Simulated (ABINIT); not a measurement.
# HfTaNO3 (Pmm2) in ABINIT: equation of state

Aim: energy against volume of HfTaNO3 in PBE, for its equilibrium volume and stiffness.

All numbers are computed with ABINIT 10.8.3 (patched build); they aren't measurements. Logs are shortened: lines on timing, memory, paths and dates and some standing lists are left out, and cuts for length are marked. The log counts tension as positive stress, the text compression.

**1. The structure**

The structure is orthorhombic, space group Pmm2 (No. 25). The conventional cell has a = 3.523 Å, b = 3.590 Å, c = 5.294 Å, α = 90.00°, β = 90.00°, γ = 90.00°. Ta (site symmetry mm2) is surrounded by 2 N at 2.00 Å and 2 O at 2.02 Å. Hf (site symmetry mm2) is surrounded by 4 O at 2.03 to 2.06 Å. Around O (site symmetry mm2) lie 2 Hf at 2.03 Å. O (site symmetry mm2) has 2 Hf at 2.06 Å as nearest neighbours. O (site symmetry mm2) has 2 Ta at 2.02 Å as nearest neighbours. Around N (site symmetry mm2) lie 2 Ta at 2.00 Å.

The cell comes from a database or a generator and needn't be the stable form of this composition.

**2. Equation of state, PBE**

Input file run.abi:

```
# Datasets: one volume each
ndtset 7
getwfk -1
scalecart1 3*0.9795861087
scalecart2 3*0.9864848297
scalecart3 3*0.9932883884
scalecart4 3*1.0000000000
scalecart5 3*1.0066227096
scalecart6 3*1.0131594038
scalecart7 3*1.0196128224

# Pseudopotentials
pp_dirpath "./"
pseudos "Ta.GGA_PBE-JTH.xml, Hf.GGA_PBE-JTH.xml, O.GGA_PBE-JTH.xml, N.GGA_PBE-JTH.xml"

# Structure
acell 3*1.0 Angstrom
rprim
     3.5234550000     0.0000000000     0.0000000000
     0.0000000000     3.5895890000     0.0000000000
     0.0000000000     0.0000000000     5.2942510000
ntypat 4
znucl 73 72 8 7
natom 6
typat 1 2 3 3 3 4
xred
     0.5000000000     0.5000000000     0.7606720000
     0.0000000000     0.0000000000     0.2380670000
     0.0000000000     0.5000000000     0.0592110000
     0.5000000000     0.0000000000     0.4383620000
     0.0000000000     0.5000000000     0.5746100000
     0.5000000000     0.0000000000     0.9290780000
chkprim 0
chksymtnons 0
tolsym 1.0e-6

# Plane-wave basis
ecut 26.0
pawecutdg 48.0
pawxcdev 0
pawovlp 30

# k points
kptopt 1
ngkpt 8 8 5
nshiftk 1
shiftk 0.0 0.0 0.0

# Exchange and correlation
ixc 11

# Bands and occupations
nband 29
occopt 3
tsmear 0.05 eV

# SCF cycle
nstep 100
tolvrs 1.0e-9

# Output
iomode 3
prtwf 1
prtden 0
prteig 0
prtebands 0
enunit 1
```

Potentials or basis: JTH PAW PBE v2.0.

Run with:

```
> abinit run.abi > log 2>&1
```

run.abo:

```text
.Version 10.8.3 of ABINIT
 DATASET    1 : space group Pm m 2 (# 25); Bravais oP (primitive ortho.)
================================================================================
 Values of the parameters that define the memory need for DATASET  1.
     intxc =       0    ionmov =       0      iscf =      17    lmnmax =      18
     lnmax =       6     mgfft =      48  mpssoang =       3    mqgrid =    3057
     natom =       6  nloc_mem =       2    nspden =       1   nspinor =       1
    nsppol =       1      nsym =       4    n1xccc =       1    ntypat =       4
    occopt =       3   xclevel =       2
       mpw =        2721          nfft =       46080          nkpt =          75
 PAW method is used; the additional fine FFT grid is defined by:
   mgfftf=        64    nfftf =    129600
================================================================================
================================================================================
[... 71 lines left out ...]
 DATASET    7 : space group Pm m 2 (# 25); Bravais oP (primitive ortho.)
================================================================================
 Values of the parameters that define the memory need for DATASET  7.
     intxc =       0    ionmov =       0      iscf =      17    lmnmax =      18
     lnmax =       6     mgfft =      48  mpssoang =       3    mqgrid =    3182
     natom =       6  nloc_mem =       2    nspden =       1   nspinor =       1
    nsppol =       1      nsym =       4    n1xccc =       1    ntypat =       4
    occopt =       3   xclevel =       2
       mpw =        3060          nfft =       49152          nkpt =          75
 PAW method is used; the additional fine FFT grid is defined by:
   mgfftf=        64    nfftf =    129600
================================================================================
================================================================================

--------------------------------------------------------------------------------
------------- Echo of variables that govern the present computation ------------
--------------------------------------------------------------------------------
 -outvars: echo values of preprocessed input variables --------
            acell      1.8897261259E+00  1.8897261259E+00  1.8897261259E+00 Bohr
              amu      1.80947900E+02  1.78490000E+02  1.59994000E+01
                       1.40067400E+01
          chkprim           0
      chksymtnons           0
             ecut      2.60000000E+01 Hartree
           enunit           1
           getwfk          -1
                       outvar_i_n : Printing only first  50 k-points.
              ixc          11
           jdtset        1    2    3    4    5    6    7
                       outvar_i_n : Printing only first  50 k-points.
         kptrlatt        8    0    0      0    8    0      0    0    5
          kptrlen1     4.90022495E+01
          kptrlen2     4.93473471E+01
          kptrlen3     4.96876844E+01
          kptrlen4     5.00234222E+01
[... 145 lines left out ...]

================================================================================

 chkinp: Checking input parameters for consistency, jdtset=   1.

 chkinp: Checking input parameters for consistency, jdtset=   2.
[... 68 lines left out ...]
- pspini: atom type   4  psp file is ./N.GGA_PBE-JTH.xml
 Pseudopotential format is: paw10
 basis_size (lnmax)=  4 (lmn_size=  8), orbitals=   0   0   1   1
 Spheres core radius: rc_sph= 1.20497474
 Shapefunction is SIN type: shapef(r)=[sin(pi*r/rshp)/(pi*r/rshp)]**2
 Radius for shape functions =  1.00243812
 Compensation charge density is not taken into account in XC energy/potential

   8.95712680E+03                                ecore*ucvol(ha*bohr**3)
--------------------------------------------------------------------------------

================================================================================

--- !BeginCycle
iteration_state: {dtset: 1, }
solver: {iscf: 17, nstep: 100, nline: 4, wfoptalg: 10, }
tolerances: {tolvrs: 1.00E-09, }
...
[... 1691 lines left out ...]
-Cartesian components of stress tensor (GPa)         [Pressure= -1.4367E+01 GPa]
- sigma(1 1)=  1.55087136E+01  sigma(3 2)=  0.00000000E+00
- sigma(2 2)=  1.52562331E+01  sigma(3 1)=  0.00000000E+00
- sigma(3 3)=  1.23351415E+01  sigma(2 1)=  0.00000000E+00

== END DATASET(S) ==============================================================
================================================================================

 -outvars: echo values of variables after computation  --------
            acell      1.8897261259E+00  1.8897261259E+00  1.8897261259E+00 Bohr
           etotal1    -1.6780978666E+02
           etotal2    -1.6781415501E+02
           etotal3    -1.6781655780E+02
           etotal4    -1.6781719486E+02
           etotal5    -1.6781624177E+02
           etotal6    -1.6781385930E+02
           etotal7    -1.6781018957E+02
            fcart1    -0.0000000000E+00 -0.0000000000E+00 -1.9541659322E-03
                      -0.0000000000E+00 -0.0000000000E+00  2.1479931157E-03
                      -0.0000000000E+00 -0.0000000000E+00 -8.5587012936E-03
                      -0.0000000000E+00 -0.0000000000E+00  9.9500270732E-03
                      -0.0000000000E+00 -0.0000000000E+00 -1.0299580167E-02
                      -0.0000000000E+00 -0.0000000000E+00  8.7144272035E-03
            fcart2    -0.0000000000E+00 -0.0000000000E+00 -1.1802279734E-03
                      -0.0000000000E+00 -0.0000000000E+00  1.0850498331E-03
                      -0.0000000000E+00 -0.0000000000E+00 -5.9520263329E-03
                      -0.0000000000E+00 -0.0000000000E+00  6.5822378045E-03
[... 94 lines left out ...]
                       1.7733949096E+00  0.0000000000E+00  2.3361684311E+00
                       0.0000000000E+00  1.8066809028E+00  3.0622767078E+00
                       1.7733949096E+00  0.0000000000E+00  4.9513477300E+00
           xangst6     1.7849107836E+00  1.8184129256E+00  4.0801838963E+00
                       0.0000000000E+00  0.0000000000E+00  1.2769723871E+00
                       0.0000000000E+00  1.8184129256E+00  3.1760307818E-01
                       1.7849107836E+00  0.0000000000E+00  2.3513387809E+00
                       0.0000000000E+00  1.8184129256E+00  3.0821621785E+00
                       1.7849107836E+00  0.0000000000E+00  4.9835002392E+00
           xangst7     1.7962799486E+00  1.8299954858E+00  4.1061730294E+00
                       0.0000000000E+00  0.0000000000E+00  1.2851061885E+00
                       0.0000000000E+00  1.8299954858E+00  3.1962608226E-01
                       1.7962799486E+00  0.0000000000E+00  2.3663158648E+00
                       0.0000000000E+00  1.8299954858E+00  3.1017943140E+00
                       1.7962799486E+00  0.0000000000E+00  5.0152431348E+00
             xred      5.0000000000E-01  5.0000000000E-01  7.6067200000E-01
                       0.0000000000E+00  0.0000000000E+00  2.3806700000E-01
                       0.0000000000E+00  5.0000000000E-01  5.9211000000E-02
                       5.0000000000E-01  0.0000000000E+00  4.3836200000E-01
                       0.0000000000E+00  5.0000000000E-01  5.7461000000E-01
                       5.0000000000E-01  0.0000000000E+00  9.2907800000E-01
 Calculation completed.
```

Wall time 26 min (1 thread of Arm Neoverse V2, shared host); peak memory 0.33 GiB.

What came out:

* Equilibrium volume: 11.13 Å³/atom
* Bulk modulus at fixed shape and positions: 261 GPa
* Pressure derivative of the bulk modulus: 4.3

Energy against volume, from the lowest point:
```tsv
volume (Å³/atom)	energy (meV/atom)
10.490	33.60
10.714	13.79
10.937	2.89
11.160	0.00
11.383	4.32
11.606	15.13
11.830	31.77
```

Caveat: pressures at fixed basis lie under the slope of the energies; the cell was scaled at fixed shape and fractional positions, which overstates the stiffness of a crystal with free parameters, most of all of layers and chains; the atomic spheres overlap.
